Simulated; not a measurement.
# Rb: biaxial against axial strain, part 3 of 3

The task, for Rb: strain the cell in the xy plane and along z independently.

DFT PBE, scalar-relativistic, plane waves, PAW. Earlier steps stand in the parts before.

### Step 22. p = 0.080, q = -0.040

input.yaml reads:

```yaml
crystal:
  lattice:
    - [-3.03048, 3.03048, 2.69376]
    - [3.03048, -3.03048, 2.69376]
    - [3.03048, 3.03048, -2.69376]
  atoms:
    - { symbol: Rb, position: [0.0, 0.0, 0.0] }
basis:
  ecutwfc: 420
kpoints:
  mp_grid: { grid: [12, 12, 12] }
hamiltonian:
  xc: pbe
scf:
  occupations: { method: gaussian, width: 0.15 }
output:
  forces: true
  stress: true
  eigenvalues: true
```

Launch:

```bash
$ dft run input.yaml --threads 1 --pin off --max-ram 2560MiB --backend cpu --events-out ev --progress --plain --runs-dir out
```

Standard output (excerpt; [...] marks lines left out):

```text
[...]
SCF converged after 6 iterations
Free energy (F): -3267.347776 eV
[...]
E sigma→0 (E₀):  -3267.342486 eV
Entropy (-TS):   -0.010581 eV (-10.581 meV/atom)
Fermi energy:    1.604415 eV
[...]
--- Forces (eV/Å), atoms counted from 1 ---
  atom   1  Rb    -0.00000000     0.00000000     0.00000000
[...]
--- Stress (GPa, compression-positive) ---
       -0.215045      -0.000000      -0.000000
       -0.000000      -0.215045       0.000000
        0.000000       0.000000      -0.135988
  P = ⅓ Tr σ = -0.1887 GPa (-1.887 kbar)
--- Band table (eV; the first three rows and the last of 163) ---
  k-point 0: bands = ["-27.3420", "-11.3913", "-11.3913", "-11.3901", "-0.2542", "4.8460", "5.4466", "5.4466", "5.6787"]
[...]
```

It took 8.7 s on 1 thread of Arm Neoverse V1, shared host; peak memory 0.42 GiB.

### Step 23. Point p = 0.080, q = 0.040

input.yaml reads:

```yaml
crystal:
  lattice:
    - [-3.03048, 3.03048, 2.91824]
    - [3.03048, -3.03048, 2.91824]
    - [3.03048, 3.03048, -2.91824]
  atoms:
    - { symbol: Rb, position: [0.0, 0.0, 0.0] }
basis:
  ecutwfc: 420
kpoints:
  mp_grid: { grid: [12, 12, 12] }
hamiltonian:
  xc: pbe
scf:
  occupations: { method: gaussian, width: 0.15 }
output:
  forces: true
  stress: true
  eigenvalues: true
  write_density: true
  write_potential: true
  elf: true
  volumetric_format: npy
```

Launch:

```bash
$ dft run input.yaml --threads 1 --pin off --max-ram 2560MiB --backend cpu --events-out ev --progress --plain --runs-dir out
```

Standard output (excerpt; [...] marks lines left out):

```text
[...]
SCF converged after 6 iterations
Free energy (F): -3267.335251 eV
[...]
E sigma→0 (E₀):  -3267.329446 eV
Entropy (-TS):   -0.011610 eV (-11.610 meV/atom)
Fermi energy:    1.311861 eV
[...]
--- Forces (eV/Å), atoms counted from 1 ---
  atom   1  Rb    -0.00000000     0.00000000     0.00000000
[...]
--- Stress (GPa, compression-positive) ---
       -0.331982       0.000000       0.000000
        0.000000      -0.331982      -0.000000
       -0.000000       0.000000      -0.325763
  P = ⅓ Tr σ = -0.3299 GPa (-3.299 kbar)
--- Band table (eV; the first three rows and the last of 163) ---
  k-point 0: bands = ["-27.6868", "-11.7400", "-11.7400", "-11.7398", "-0.4469", "4.7217", "4.8955", "4.8955", "5.5423"]
[...]
```

Wall time 12 s (1 thread of Arm Neoverse V1, shared host); peak memory 0.42 GiB.

The maps below are laid out on this run's own conventional cell (a, b, c = 6.061, 6.061, 5.836 Å).

Density in a lattice plane of the grid's cell (edges 6.06 and 5.84 Å, at 0.000 of the third edge), which holds Rb.

Ten even steps from ' ' (0.01 e/Å³) to '@' (2.01 e/Å³):
```
%%@@@@++::                              ::++@@@@
@@@@**--..                              ..--**@@
====::..                                  ..::==
....                                          ..
                                                
                                                
                                                
                                                
                                                
                                                
                                                
                                                
                                                
                                                
                                                
....                                          ..
====::..                                  ..::==
@@@@**--..                              ..--**@@
%%@@@@++::                              ::++@@@@
==##@@**::                              ::**@@##
```
Columns run along the first of these edges and rows up along the second, over one cell in 24 and 20 even steps from the bottom left corner. Atoms in the plane (fractional): Rb at (0.00, 0.00).

ELF in the same plane.

Ten even steps from ' ' (0.00) to '@' (0.87):
```
--++%%@@@@++::    ..::======::..    ::++@@@@@@++
@@@@@@@@%%==..    ..--======--..    ..==%%@@@@@@
@@@@@@%%++::      ::--==++==--::      ::++%%@@@@
%%##**==..      ..--==++++++==--..      ..==**##
--::::..      ..::--==++++++==--::..      ..::::
            ..::--==++++++++++==--::..          
        ..::--====++++++++++++++====--::..      
......::----====++++++======++++++====----::....
------======++++++++==========++++++++======----
======++++++++++++++==========++++++++++++++====
------======++++++++==========++++++++======----
......::----====++++++======++++++====----::....
        ..::--====++++++++++++++====--::..      
            ..::--==++++++++++==--::..          
--::::..      ..::--==++++++==--::..      ..::::
%%##**==..      ..--==++++++==--..      ..==**##
@@@@@@%%++::      ::--==++==--::      ::++%%@@@@
@@@@@@@@%%==..    ..--======--..    ..==%%@@@@@@
--++@@@@@@++::    ..::======::..    ::++@@@@%%++
  ::##@@@@**::    ..::======::..    ::**@@@@##::
```
Columns run along the first of these edges and rows up along the second, over one cell in 24 and 20 even steps from the bottom left corner. Atoms in the plane (fractional): Rb at (0.00, 0.00).

Both are smooth fields of the valence electrons: close to the nuclei they are not physical.

### Step 24. p = -0.040, q = -0.040

input.yaml reads:

```yaml
crystal:
  lattice:
    - [-2.69376, 2.69376, 2.69376]
    - [2.69376, -2.69376, 2.69376]
    - [2.69376, 2.69376, -2.69376]
  atoms:
    - { symbol: Rb, position: [0.0, 0.0, 0.0] }
basis:
  ecutwfc: 420
kpoints:
  mp_grid: { grid: [12, 12, 12] }
hamiltonian:
  xc: pbe
scf:
  occupations: { method: gaussian, width: 0.15 }
output:
  forces: true
  stress: true
  eigenvalues: true
```

Launch:

```bash
$ dft run input.yaml --threads 1 --pin off --max-ram 2560MiB --backend cpu --events-out ev --progress --plain --runs-dir out
```

Standard output (excerpt; [...] marks lines left out):

```text
[...]
SCF converged after 6 iterations
Free energy (F): -3267.333533 eV
[...]
E sigma→0 (E₀):  -3267.327899 eV
Entropy (-TS):   -0.011269 eV (-11.269 meV/atom)
Fermi energy:    2.628236 eV
[...]
--- Forces (eV/Å), atoms counted from 1 ---
  atom   1  Rb    -0.00000000    -0.00000000    -0.00000000
[...]
--- Stress (GPa, compression-positive) ---
        0.571296      -0.000000       0.000000
       -0.000000       0.571296       0.000000
       -0.000000       0.000000       0.571296
  P = ⅓ Tr σ = 0.5713 GPa (5.713 kbar)
--- Band table (eV; the first three rows and the last of 72) ---
  k-point 0: bands = ["-26.2057", "-10.2282", "-10.2282", "-10.2282", "0.4503", "6.4427", "6.4427", "6.4427", "7.4866"]
[...]
```

It took 3.2 s on 1 thread of Arm Neoverse V1, shared host; peak memory 0.33 GiB.

### Step 25. At p = -0.040, q = 0.040

Changes to input.yaml since step 24:

```diff
@@ -2,5 +2,5 @@
   lattice:
-    - [-2.69376, 2.69376, 2.69376]
-    - [2.69376, -2.69376, 2.69376]
-    - [2.69376, 2.69376, -2.69376]
+    - [-2.69376, 2.69376, 2.91824]
+    - [2.69376, -2.69376, 2.91824]
+    - [2.69376, 2.69376, -2.91824]
   atoms:
```

Launch:

```bash
$ dft run input.yaml --threads 1 --pin off --max-ram 2560MiB --backend cpu --events-out ev --progress --plain --runs-dir out
```

Standard output (excerpt; [...] marks lines left out):

```text
Warning: RAYON_NUM_THREADS=1 ignored (pool sized by the plan → 1); use --threads N
[...]
Pseudopotentials: kind: paw
Pseudopotential: Rb, paw, valence charge 9, recommended cutoff 420 eV (normal), Rb.paw
Functional definition: PBE
[...]
Crystal: 1 atoms, lattice volume = 84.703 Å³
Basis set: ecut = 420 eV, 1633 PW (Γ), exchange–correlation on 72×72×72 points (8 copies of the dense FFT grid, shifted against one another)
[...]
Fermi energy:    2.253969 eV
[...]
--- Forces (eV/Å), atoms counted from 1 ---
  atom   1  Rb     0.00000000     0.00000000     0.00000000
[...]
--- Stress (GPa, compression-positive) ---
        0.241856       0.000000      -0.000000
        0.000000       0.241856       0.000000
        0.000000       0.000000       0.227974
  P = ⅓ Tr σ = 0.2372 GPa (2.372 kbar)
--- Band table (eV; the first three rows and the last of 163) ---
  k-point 0: bands = ["-26.6126", "-10.6474", "-10.6474", "-10.6467", "0.1854", "5.8842", "5.8842", "6.2869", "6.6915"]
[...]
```

Run time: 7.7 s. Hardware: 1 thread of Arm Neoverse V1, shared host; peak memory 0.4 GiB.

### Step 26. Point p = 0.040, q = -0.040

Changes to input.yaml since step 25:

```diff
@@ -2,5 +2,5 @@
   lattice:
-    - [-2.69376, 2.69376, 2.91824]
-    - [2.69376, -2.69376, 2.91824]
-    - [2.69376, 2.69376, -2.91824]
+    - [-2.91824, 2.91824, 2.69376]
+    - [2.91824, -2.91824, 2.69376]
+    - [2.91824, 2.91824, -2.69376]
   atoms:
```

Launch:

```bash
$ dft run input.yaml --threads 1 --pin off --max-ram 2560MiB --backend cpu --events-out ev --progress --plain --runs-dir out
```

Standard output (excerpt; [...] marks lines left out):

```text
Warning: RAYON_NUM_THREADS=1 ignored (pool sized by the plan → 1); use --threads N
[...]
Pseudopotentials: kind: paw
Pseudopotential: Rb, paw, valence charge 9, recommended cutoff 420 eV (normal), Rb.paw
Functional definition: PBE
[...]
Crystal: 1 atoms, lattice volume = 91.762 Å³
Basis set: ecut = 420 eV, 1817 PW (Γ), exchange–correlation on 72×72×72 points (8 copies of the dense FFT grid, shifted against one another)
[...]
Fermi energy:    1.904989 eV
[...]
--- Forces (eV/Å), atoms counted from 1 ---
  atom   1  Rb     0.00000000     0.00000000     0.00000000
[...]
--- Stress (GPa, compression-positive) ---
       -0.029785      -0.000000      -0.000000
       -0.000000      -0.029785      -0.000000
       -0.000000      -0.000000       0.015176
  P = ⅓ Tr σ = -0.0148 GPa (-0.148 kbar)
--- Band table (eV; the first three rows and the last of 163) ---
  k-point 0: bands = ["-26.9981", "-11.0414", "-11.0414", "-11.0409", "-0.0524", "5.3176", "5.7384", "5.7384", "6.2167"]
[...]
```

It took 8.2 s on 1 thread of Arm Neoverse V1, shared host; peak memory 0.41 GiB.

### Step 27. p = 0.040, q = 0.040

Changes to input.yaml since step 26:

```diff
@@ -2,5 +2,5 @@
   lattice:
-    - [-2.91824, 2.91824, 2.69376]
-    - [2.91824, -2.91824, 2.69376]
-    - [2.91824, 2.91824, -2.69376]
+    - [-2.91824, 2.91824, 2.91824]
+    - [2.91824, -2.91824, 2.91824]
+    - [2.91824, 2.91824, -2.91824]
   atoms:
```

Launch:

```bash
$ dft run input.yaml --threads 1 --pin off --max-ram 2560MiB --backend cpu --events-out ev --progress --plain --runs-dir out
```

Standard output (excerpt; [...] marks lines left out):

```text
Warning: RAYON_NUM_THREADS=1 ignored (pool sized by the plan → 1); use --threads N
[...]
Pseudopotentials: kind: paw
Pseudopotential: Rb, paw, valence charge 9, recommended cutoff 420 eV (normal), Rb.paw
Functional definition: PBE
[...]
Crystal: 1 atoms, lattice volume = 99.408 Å³
Basis set: ecut = 420 eV, 1961 PW (Γ), exchange–correlation on 72×72×72 points (8 copies of the dense FFT grid, shifted against one another)
[...]
Fermi energy:    1.585693 eV
[...]
--- Forces (eV/Å), atoms counted from 1 ---
  atom   1  Rb     0.00000000    -0.00000000     0.00000000
[...]
--- Stress (GPa, compression-positive) ---
       -0.203302       0.000000      -0.000000
       -0.000000      -0.203302       0.000000
        0.000000      -0.000000      -0.203302
  P = ⅓ Tr σ = -0.2033 GPa (-2.033 kbar)
--- Band table (eV; the first three rows and the last of 72) ---
  k-point 0: bands = ["-27.3624", "-11.4115", "-11.4115", "-11.4115", "-0.2660", "5.1840", "5.1840", "5.1840", "6.0584"]
[...]
```

It took 3.7 s on 1 thread of Arm Neoverse V1, shared host; peak memory 0.36 GiB.

### Step 28. All points together

Energy above the undisturbed cell in meV/atom; points alike by symmetry are filled in, and a dash was not computed:

| p \ q | -0.080 | -0.040 | 0.000 | 0.040 | 0.080 |
| --- | --- | --- | --- | --- | --- |
| -0.080 | 73.2 | 51.3 | 34.5 | 21.7 | 12.1 |
| -0.040 | 33.6 | 19.7 | 10.1 | 4.0 | 0.6 |
| 0.000 | 11.1 | 3.6 | 0.0 | -0.7 | 1.0 |
| 0.040 | 2.1 | -0.3 | 1.0 | 4.8 | 10.5 |
| 0.080 | 4.0 | 5.5 | 10.5 | 18.0 | 27.1 |

Pressure in GPa:

```
 p \ q  -0.080  -0.040  0.000  0.040  0.080
-0.080     1.3     1.0    0.8    0.6    0.4
-0.040     0.8     0.6    0.4    0.2    0.1
 0.000     0.4     0.2    0.1    0.0   -0.1
 0.040     0.1     0.0   -0.1   -0.2   -0.3
 0.080    -0.1    -0.2   -0.3   -0.3   -0.4
```

### Step 29. What came out

The summary covers parts 1 to 3.

| quantity | value |
| --- | --- |
| highest point | 73.2 meV/atom at (p, q) = (-0.080, -0.080) |
| lowest point away from the origin | -0.7 meV/atom at (0.000, 0.040) |

**Reading.** Of the points run, the lowest is (0.000, 0.040), 0.7 meV/atom below the undisturbed cell, which was taken as given and not relaxed at this level. At |p| = |q| = 0.080, points where p and q have the same sign cost 50.2 meV/atom on average, those of opposite sign 8.0: stretching in the plane is cheaper with a contraction along z.
